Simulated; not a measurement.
# Al2O3: a line through a two-coordinate scan

How does the energy of Al2O3 (R3m, No. 160; 5 atoms in the cell) vary with strain +e along z and -e/2 along x and y, at amplitude of mode 4 (225 cm⁻¹) = −0.09 Å?

Method: DFT PBEsol, scalar-relativistic, plane waves, PAW.

4 further runs of the same task are left out: 1 that didn't finish, 3 set aside as unsound or not needed.

### 1 The system as given

The structure is trigonal, space group R3m (No. 160). Conventional cell: a = 3.016 Å, b = 3.016 Å, c = 17.321 Å, α = 90.00°, β = 90.00°, γ = 120.00°. Al (site symmetry 3m) is surrounded by 6 O at 1.97 to 1.99 Å. Around Al (site symmetry 3m) lie 5 O at 1.74 to 1.96 Å. Around O (site symmetry 3m) lie 3 Al at 1.74 Å. O (site symmetry 3m) is surrounded by 4 Al at 1.93 to 1.99 Å. O (site symmetry 3m) has 4 Al at 1.96 to 1.97 Å as nearest neighbours.

As a file:

```xyz
5
Lattice="1.5079 0.8706 5.7735 -1.5079 0.8706 5.7735 0.0000 -1.7411 5.7735" Properties=species:S:1:pos:R:3 pbc="T T T"
Al    0.0000    0.0000   13.9788
Al    0.0000    0.0000    5.3126
O     0.0000    0.0000   16.8319
O     0.0000    0.0000    7.2381
O     0.0000    0.0000    3.3521
```

It goes back to an entry of the Materials Project, which need not be the stable form.

This cell was relaxed beforehand with the same method: volume 9.09 Å³/atom, gap on the mesh 4.07 eV.

### 2 The scan

The energy is mapped over a normal mode and a strain (zone-centre modes of the cell shown).

- amplitude of mode 4 (225 cm⁻¹), largest displacement in the unstrained cell: 5 values from −0.18 to 0.18 Å
- strain +e along z and -e/2 along x and y: 5 values from −7.0 to 7.0 %

Nothing else is relaxed (the pattern is fixed in fractional coordinates). Energies count from the relaxed high-symmetry cell. Points are written as (first, second).

The modes come from a phonon run on the reference cell, made beforehand.

Displacement patterns for an amplitude of 1 (Å):

| atom | x1 | y1 | z1 |
| --- | --- | --- | --- |
| Al1 | -0.500 | 0.866 | 0.000 |
| Al2 | 0.443 | -0.767 | 0.000 |
| O3 | 0.416 | -0.721 | 0.000 |
| O4 | -0.130 | 0.226 | 0.000 |
| O5 | -0.190 | 0.329 | 0.000 |

### 3 Grid point (−0.09 Å, −7.0 %)

Input file input.yaml:

```yaml
crystal:
  lattice:
    - [1.5606539883, 0.9010440003, 5.3693732235]
    - [-1.5606539883, 0.9010440003, 5.3693732235]
    - [0.0, -1.8020880005, 5.3693732235]
  atoms:
    - { symbol: Al, position: [0.8070662344, 0.777388772, 0.8367436968] }
    - { symbol: Al, position: [0.3067220637, 0.3330216741, 0.2804224533] }
    - { symbol: O, position: [0.9717869623, 0.9964980133, 0.9470759113] }
    - { symbol: O, position: [0.4178883852, 0.4101557534, 0.425621017] }
    - { symbol: O, position: [0.1935353343, 0.1822534988, 0.2048171698] }
basis:
  ecutwfc: 520.0
kpoints:
  mp_grid: { grid: [9, 9, 9] }
hamiltonian:
  xc: pbesol
  pseudopotentials: { kind: paw, paw: { folder: soft_1 } }
scf:
  occupations: { method: gaussian, width: 0.05 }
output:
  forces: true
  stress: true
  eigenvalues: true
```

On the command line:

```sh
dft run input.yaml --threads 1 --pin off --max-ram 2048MiB --backend cpu --events-out ev --progress --plain --runs-dir out
```

Standard output (excerpt; [...] marks lines left out):

```text
Warning: <dir> the record states the generating functional pbe (its physics header spells it `PBE`), which answers neither for hamiltonian.xc's functional nor for the pbesol family's — results may be inconsistent (PPs are generated against a specific XC)
[...]
Warning: RAYON_NUM_THREADS=1 ignored (pool sized by the plan → 1); use --threads N
[...]
Pseudopotentials: kind: paw
Pseudopotential: Al, paw, valence charge 3, recommended cutoff 420 eV (normal), <dir>
Pseudopotential: O, paw, valence charge 6, recommended cutoff 420 eV (normal), <dir>
Functional definition: PBEsol
[...]
Crystal: 5 atoms, lattice volume = 45.303 Å³
Basis set: ecut = 520 eV, 1237 PW (Γ), FFT grids on a1−a3, a2−a3, a3, exchange–correlation on 48×48×90 points (8 copies of the dense FFT grid, shifted against one another)
Bands: 17, of which v1, the nominal top of the filled ones, is band 12 counted from 1 (11 counted from 0)
Symmetry: 1 space group operations
Space group: P1 (ITA 1), of the structure as read, at distance tolerance 3.6e-5 Å
k-points: 365 of 729 (time reversal used)
[...]
SCF iter   1: F=—  HF=-2740.569933 eV  |F-HF|=—  |Δ(HF+E_count)|=         —  Δρ=1.24e-1  dr2=7.03e0  ethr=3.10e-3  ⟨swp⟩=6.1  Hψ=33642  notcnv=0
[...]
SCF iter   7: F=-2738.507289 eV  HF=-2738.507289 eV  |F-HF|=8.95e-9  |Δ(HF+E_count)|=   1.41e-7  Δρ=9.64e-6  dr2=2.08e-8  ethr=4.17e-10  ⟨swp⟩=5.1  Hψ=28861  notcnv=0
[...]
SCF converged after 7 iterations
Free energy (F): -2738.507289 eV
[...]
E sigma→0 (E₀):  -2738.507289 eV
Fermi energy:    9.545718 eV
[...]
--- Forces (eV/Å), atoms counted from 1 ---
  atom   1  Al    -0.19452894     0.35416998     0.48273749
  atom   2  Al     0.16850617    -0.28045232    -0.36974970
  atom   3  O      0.15917592    -0.37687342    -0.09677950
  atom   4  O     -0.07970468     0.10891413     0.87977550
  atom   5  O     -0.05344386     0.19423338    -0.89595869
[...]
--- Stress (GPa, compression-positive) ---
      -13.252863       1.359912       0.740632
        1.359912      -8.548153      -0.625899
        0.740631      -0.625899      24.156208
  P = ⅓ Tr σ = 0.7851 GPa (7.851 kbar)
--- Band table (eV; the first three rows and the last of 365) ---
  k-point 0: bands = ["-11.8485", "-9.7180", "-9.2517", "2.5416", "3.6759", "4.3421", "4.3903", "5.1815", "5.1928", "6.2440", "6.3766", "7.7228", "11.3687", "14.9767", "15.3628", "19.1270"]
[...]
```

Wall time 57 s (1 thread of Arm Neoverse N1, shared host); peak memory 0.62 GiB.

Energy on the map's scale: 0.409 eV.

### 4 The run at (−0.09 Å, −3.5 %)

input.yaml, as its differences from that of step 3:

```diff
@@ -2,5 +2,5 @@
   lattice:
-    - [1.5606539883, 0.9010440003, 5.3693732235]
-    - [-1.5606539883, 0.9010440003, 5.3693732235]
-    - [0.0, -1.8020880005, 5.3693732235]
+    - [1.534266119, 0.8858089568, 5.5714464094]
+    - [-1.534266119, 0.8858089568, 5.5714464094]
+    - [0.0, -1.7716179136, 5.5714464094]
   atoms:
```

On the command line:

```sh
dft run input.yaml --threads 1 --pin off --max-ram 2048MiB --backend cpu --events-out ev --progress --plain --runs-dir out
```

Standard output (excerpt; [...] marks lines left out):

```text
Warning: <dir> the record states the generating functional pbe (its physics header spells it `PBE`), which answers neither for hamiltonian.xc's functional nor for the pbesol family's — results may be inconsistent (PPs are generated against a specific XC)
[...]
Warning: RAYON_NUM_THREADS=1 ignored (pool sized by the plan → 1); use --threads N
[...]
Pseudopotentials: kind: paw
Pseudopotential: Al, paw, valence charge 3, recommended cutoff 420 eV (normal), <dir>
Pseudopotential: O, paw, valence charge 6, recommended cutoff 420 eV (normal), <dir>
Functional definition: PBEsol
[...]
Crystal: 5 atoms, lattice volume = 45.432 Å³
Basis set: ecut = 520 eV, 1221 PW (Γ), FFT grids on a1−a3, a2−a3, a3, exchange–correlation on 48×48×90 points (8 copies of the dense FFT grid, shifted against one another)
Bands: 17, of which v1, the nominal top of the filled ones, is band 12 counted from 1 (11 counted from 0)
Symmetry: 1 space group operations
Space group: P1 (ITA 1), of the structure as read, at distance tolerance 3.6e-5 Å
[...]
SCF iter   7: F=-2738.777413 eV  HF=-2738.777413 eV  |F-HF|=1.58e-8  |Δ(HF+E_count)|=   1.74e-7  Δρ=1.10e-5  dr2=2.87e-8  ethr=4.17e-10  ⟨swp⟩=5.1  Hψ=28571  notcnv=0
[...]
SCF converged after 7 iterations
Free energy (F): -2738.777413 eV
[...]
E sigma→0 (E₀):  -2738.777413 eV
Fermi energy:    9.586757 eV
[...]
--- Forces (eV/Å), atoms counted from 1 ---
  atom   1  Al    -0.20716507     0.37387795     0.21283284
  atom   2  Al     0.19203918    -0.32215226    -0.15968422
  atom   3  O      0.11694629    -0.28806658    -0.02550505
  atom   4  O     -0.06818437     0.08239513     0.28732455
  atom   5  O     -0.03363123     0.15393600    -0.31494951
[...]
--- Stress (GPa, compression-positive) ---
       -8.131224       1.068213       0.596290
        1.068213      -4.416434      -0.431841
        0.596290      -0.431842      11.608223
  P = ⅓ Tr σ = -0.3131 GPa (-3.131 kbar)
--- Band table (eV; the first three rows and the last of 365) ---
  k-point 0: bands = ["-11.9361", "-10.0741", "-9.2597", "2.5389", "3.4159", "4.0775", "4.0865", "5.3847", "5.4072", "6.3641", "6.4268", "7.6646", "11.5089", "14.9628", "15.2442", "19.4553"]
[...]
```

Wall time 63 s (1 thread of Arm Neoverse N1, shared host); peak memory 0.62 GiB.

That is 0.139 eV from the zero.

### 5 The run at (−0.09 Å, 0.0 %)

input.yaml, as its differences from that of step 4:

```diff
@@ -2,5 +2,5 @@
   lattice:
-    - [1.534266119, 0.8858089568, 5.5714464094]
-    - [-1.534266119, 0.8858089568, 5.5714464094]
-    - [0.0, -1.7716179136, 5.5714464094]
+    - [1.5078782496, 0.8705739133, 5.7735195952]
+    - [-1.5078782496, 0.8705739133, 5.7735195952]
+    - [0.0, -1.7411478266, 5.7735195952]
   atoms:
@@ -24 +24,5 @@
   eigenvalues: true
+  write_density: true
+  write_potential: true
+  elf: true
+  volumetric_format: npy
```

On the command line:

```sh
dft run input.yaml --threads 1 --pin off --max-ram 2048MiB --backend cpu --events-out ev --progress --plain --runs-dir out
```

Standard output:

```text
Warning: <dir> the record states the generating functional pbe (its physics header spells it `PBE`), which answers neither for hamiltonian.xc's functional nor for the pbesol family's — results may be inconsistent (PPs are generated against a specific XC)
Warning: <dir> the record states the generating functional pbe (its physics header spells it `PBE`), which answers neither for hamiltonian.xc's functional nor for the pbesol family's — results may be inconsistent (PPs are generated against a specific XC)
Warning: RAYON_NUM_THREADS=1 ignored (pool sized by the plan → 1); use --threads N
basis.fft_grid_basis auto: the FFT boxes are laid along the combinations [[1, -1, 0], [0, 1, 0], [0, -1, 1]] of the cell's own vectors, 3.016, 6.030 and 3.016 Å long. The dense box has 24×45×24 points. Along the cell's own vectors, as sized, it would have 45×45×45, 3.52 times as many. basis.fft_grid_basis: typed keeps the cell's own vectors: state it where this run's energies or levels are differenced outside the engine with another run's, or held beside a run that keeps those vectors. Those combinations have planes normal to reciprocal vector 3, as the cell's own vectors have. Each planar average written beside output.write_density, output.write_potential has a row for each plane of the box: 24. The volumetric files lie along those combinations, not along the cell's own vectors: a cube or XSF file states them, and fields.json those of NumPy files.
Engine: dft, aarch64-unknown-linux-gnu
Pseudopotentials: kind: paw
Pseudopotential: Al, paw, valence charge 3, recommended cutoff 420 eV (normal), <dir>
Pseudopotential: O, paw, valence charge 6, recommended cutoff 420 eV (normal), <dir>
Functional definition: PBEsol
  exchange = pbesol_x
  correlation = pbesol_c
Crystal: 5 atoms, lattice volume = 45.474 Å³
Basis set: ecut = 520 eV, 1245 PW (Γ), FFT grids on a1−a2, a2, −a2+a3, exchange–correlation on 48×90×48 points (8 copies of the dense FFT grid, shifted against one another)
Bands: 17, of which v1, the nominal top of the filled ones, is band 12 counted from 1 (11 counted from 0)
Symmetry: 1 space group operations
Space group: P1 (ITA 1), of the structure as read, at distance tolerance 3.6e-5 Å
k-points: 365 of 729 (time reversal used)
Non-local potential: Al, projectors of the file, l = 0: 2, l = 1: 2, l = 2: 1
Non-local potential: O, projectors of the file, l = 0: 2, l = 1: 2, l = 2: 1
PAW form: soft (Blöchl's): semilocal exchange-correlation on the pseudo side does not see the compensation charge
PAW frozen core: Al, regenerated for the run's functional, and the local potential with it (the file was generated under x = pbe(κ = 0.804, μ = 0.2195149727645171), c = pbe(β = 0.06672455060314922))
PAW frozen core: O, regenerated for the run's functional, and the local potential with it (the file was generated under x = pbe(κ = 0.804, μ = 0.2195149727645171), c = pbe(β = 0.06672455060314922))
PAW one-centre angular grid: Al, 110 points (default); XC on 64 Gauss nodes
PAW one-centre angular grid: O, 110 points (default); XC on 64 Gauss nodes
Initial density: superposition of atomic densities (chi_scale 0.1, normalization cell, long waves kept (reshape's long-wave potential 0.01 eV rms))
Initial wavefunctions: pseudopotential atomic-orbital guess
Functional: x = pbesol(κ = 0.804, μ = 0.12345679012345678), c = pbesol(β = 0.046)
SCF iter   1: F=—  HF=-2740.832151 eV  |F-HF|=—  |Δ(HF+E_count)|=         —  Δρ=1.23e-1  dr2=6.75e0  ethr=3.10e-3  ⟨swp⟩=6.1  Hψ=34170  notcnv=0
preconditioner: auto → none  [insulator: Δε(μ)=5.489 eV  Ē_g=17.543 eV  σ=0.050 eV  W_gap=1.00  n_scr=10 (ndim 8)  ℏωp=27.0 eV  f_vac=0.000  D(μ)=0.00/eV (n_scr^D=0)  ε∞_Penn≈3.4]
SCF iter   2: F=—  HF=-2738.939411 eV  |F-HF|=—  |Δ(HF+E_count)|=    1.89e0  Δρ=3.36e-2  dr2=3.27e-1  ethr=3.10e-3  ⟨swp⟩=2.7  Hψ=15335  notcnv=0  defer=365
SCF iter   3: F=—  HF=-2738.873760 eV  |F-HF|=—  |Δ(HF+E_count)|=   6.57e-2  Δρ=1.26e-2  dr2=4.35e-2  ethr=1.36e-3  ⟨swp⟩=2.0  Hψ=7153  notcnv=0  defer=365
SCF iter   4: F=—  HF=-2738.869609 eV  |F-HF|=—  |Δ(HF+E_count)|=   4.15e-3  Δρ=9.60e-4  dr2=2.65e-4  ethr=1.81e-4  ⟨swp⟩=3.0  Hψ=11204  notcnv=0  defer=365
SCF iter   5: F=—  HF=-2738.869572 eV  |F-HF|=—  |Δ(HF+E_count)|=   3.66e-5  Δρ=2.78e-4  dr2=1.36e-5  ethr=1.10e-6  ⟨swp⟩=2.0  Hψ=9211  notcnv=0  defer=365
SCF iter   6: F=—  HF=-2738.869604 eV  |F-HF|=—  |Δ(HF+E_count)|=   3.13e-5  Δρ=5.66e-5  dr2=9.87e-7  ethr=5.66e-8  ⟨swp⟩=2.0  Hψ=9414  notcnv=0  defer=365
SCF iter   7: F=-2738.869603 eV  HF=-2738.869603 eV  |F-HF|=2.17e-8  |Δ(HF+E_count)|=   2.25e-7  Δρ=1.21e-5  dr2=3.59e-8  ethr=4.17e-10  ⟨swp⟩=13.1  Hψ=51030  notcnv=0
SCF 1 converged in 7 iterations: F = -2738.869603 eV  dr2 = 3.59e-8
SCF converged after 7 iterations
Free energy (F): -2738.869603 eV
Harris-Foulkes:  -2738.869603 eV  (|F-HF|=2.17e-8)
Internal energy: -2738.869603 eV  (E = F + TS)
E sigma→0 (E₀):  -2738.869603 eV
Fermi energy:    9.606896 eV
--- Per-component energies (eV) ---
  E_band       = 14.288802
  E_kinetic    = 565.592953
  E_local      = -1026.572438  (includes V_loc(G=0)·N_el)
  E_nonlocal   = 177.403098
  E_hartree    = 386.980083
  E_xc         = -291.442617
  E_vxc        = -336.963374  (∫ρ·V_xc dr)
  E_paw        = -1386.229653  (= ΣΔE_a)
  E_vpaw       = -139.126863  (= ΣTr[D̂ρ^β])
  E_aug_tail   = 0.000646  (compensation charges beyond the density's cutoff)
  E_ewald      = -1164.745817
  E_core_change = 0.144142  (= ΣΔE_core)
  E_smearing   = -0.000000  (= −TS)
  E_closure    = 0.000000  (closes the sum)
  Σ components = -2738.869603   (vs F -2738.869603, Δ=0.00e0)
--- Forces (eV/Å), atoms counted from 1 ---
  atom   1  Al    -0.22014807     0.39444896    -0.00046088
  atom   2  Al     0.20288889    -0.34178662     0.00665846
  atom   3  O      0.07895782    -0.20851802     0.00600756
  atom   4  O     -0.05102388     0.04740075    -0.03141932
  atom   5  O     -0.01066982     0.10844409     0.01922541
  max |Σ_I F_I| component: 1.12e-5 eV/Å
--- Stress (GPa, compression-positive) ---
       -1.266557       0.811958       0.489203
        0.811958       1.588126      -0.286405
        0.489202      -0.286407       0.508736
  P = ⅓ Tr σ = 0.2768 GPa (2.768 kbar)
--- Band table (eV; the first three rows and the last of 365) ---
  k-point 0: bands = ["-12.1204", "-10.3615", "-9.2376", "2.5456", "3.1156", "3.7143", "3.7300", "5.6343", "5.6685", "6.5539", "6.5675", "7.5840", "11.6298", "15.0624", "15.2154", "19.7709", "19.9566"]
  k-point 1: bands = ["-11.9928", "-10.2948", "-9.1867", "2.2041", "3.0056", "3.6296", "3.7728", "5.4385", "5.4990", "6.1174", "6.5656", "7.4075", "12.3036", "15.3608", "15.6008", "19.3172", "20.1441"]
  k-point 2: bands = ["-11.6419", "-10.1139", "-9.0771", "1.4746", "2.6172", "3.4344", "3.6456", "4.7213", "5.1752", "5.8341", "6.5464", "6.9983", "13.5056", "15.5983", "16.5609", "18.6804", "19.5857"]
  k-point 364: bands = ["-10.8316", "-9.6366", "-9.0754", "0.2667", "1.8463", "2.5490", "3.1174", "4.1901", "4.7141", "5.5552", "6.4214", "6.7411", "14.2761", "15.4859", "16.9355", "18.9543", "19.6909"]
```

Run time: 1.7 min. Hardware: 1 thread of Arm Neoverse N1, shared host; peak memory 0.61 GiB.

Density in a lattice plane of the grid's cell (edges 3.02 and 3.02 Å, at 0.915 of the third edge), which holds Al and O.

Ten even steps from '0' (0.05 e/Å³) to '9' (8.09 e/Å³):
```
986421000000000001135799
986431100000000000123578
776432100000000000012356
555432100000000000001234
233321100000000000000112
112211100000000000000001
011111000000000000000000
000000000000000000000000
000000000000000000000000
000000000000000000000000
000000000000000000000000
000000000000000000000000
000000000000000000000000
000000000000000000000000
000000000000000000000000
100000000000000001111111
211000000000000011222322
321100000000000011234554
643110000000000011245676
864211000000000001245899
```
Columns run along the first of these edges and rows up along the second, over one cell in 24 and 20 even steps from the bottom left corner. Atoms in the plane (fractional): Al at (0.31, 0.28), O at (0.97, 0.95).

ELF in the same plane.

Ten even steps from ' ' (0.01) to '@' (0.84):
```
--++##@@@@@@@@%%**--..    ::==##%%@@@@@@%%**==--
==++**%%@@@@@@%%##++::..  ..--++##%%@@@@%%%%**++
****##%%@@@@@@%%##++--::  ..::--++##%%@@@@@@%%##
%%%%%%@@@@@@@@%%##**==::..  ..::==++##%%@@@@@@%%
@@@@@@@@@@@@@@%%##**==::..    ..::--++##%%@@@@@@
@@@@@@@@@@@@@@%%##**==::..      ..::--++**%%%%@@
@@@@@@@@@@@@@@%%##++==::..        ....--==**##%%
##%%%%@@@@%%%%##**++--::..            ..::--++**
++****######****++--::....              ....::--
..::::--------::::......                    ....
                          ......::::::::......  
..                        ..::----======----::..
::..                    ..::==++++********++++==
**--::                  ..--++################**
%%##++::        ..      ..==**%%%%%%@@@@@@@@@@%%
@@@@%%**--..            ..==##@@@@@@@@@@@@@@@@@@
@@@@@@%%**==..          ..==##@@@@@@@@@@@@@@@@@@
@@@@@@@@%%**==::        ..==##@@@@@@@@@@%%%%%%%%
##%%@@@@@@%%##==::      ..==**@@@@@@@@@@%%##****
++##%%@@@@@@@@##==..    ..--**%%@@@@@@@@##**====
```
Columns run along the first of these edges and rows up along the second, over one cell in 24 and 20 even steps from the bottom left corner. Atoms in the plane (fractional): Al at (0.31, 0.28), O at (0.97, 0.95).

Both are smooth fields of the valence electrons: close to the nuclei they are not physical.

The highest ELF values outside the cores: 0.87 on the O–Al line, 0.7 Å from O; 0.85 in the shell around O, 0.7 Å from O.

Energy on the map's scale: 0.047 eV.

(Continued in part 2 of 2.)
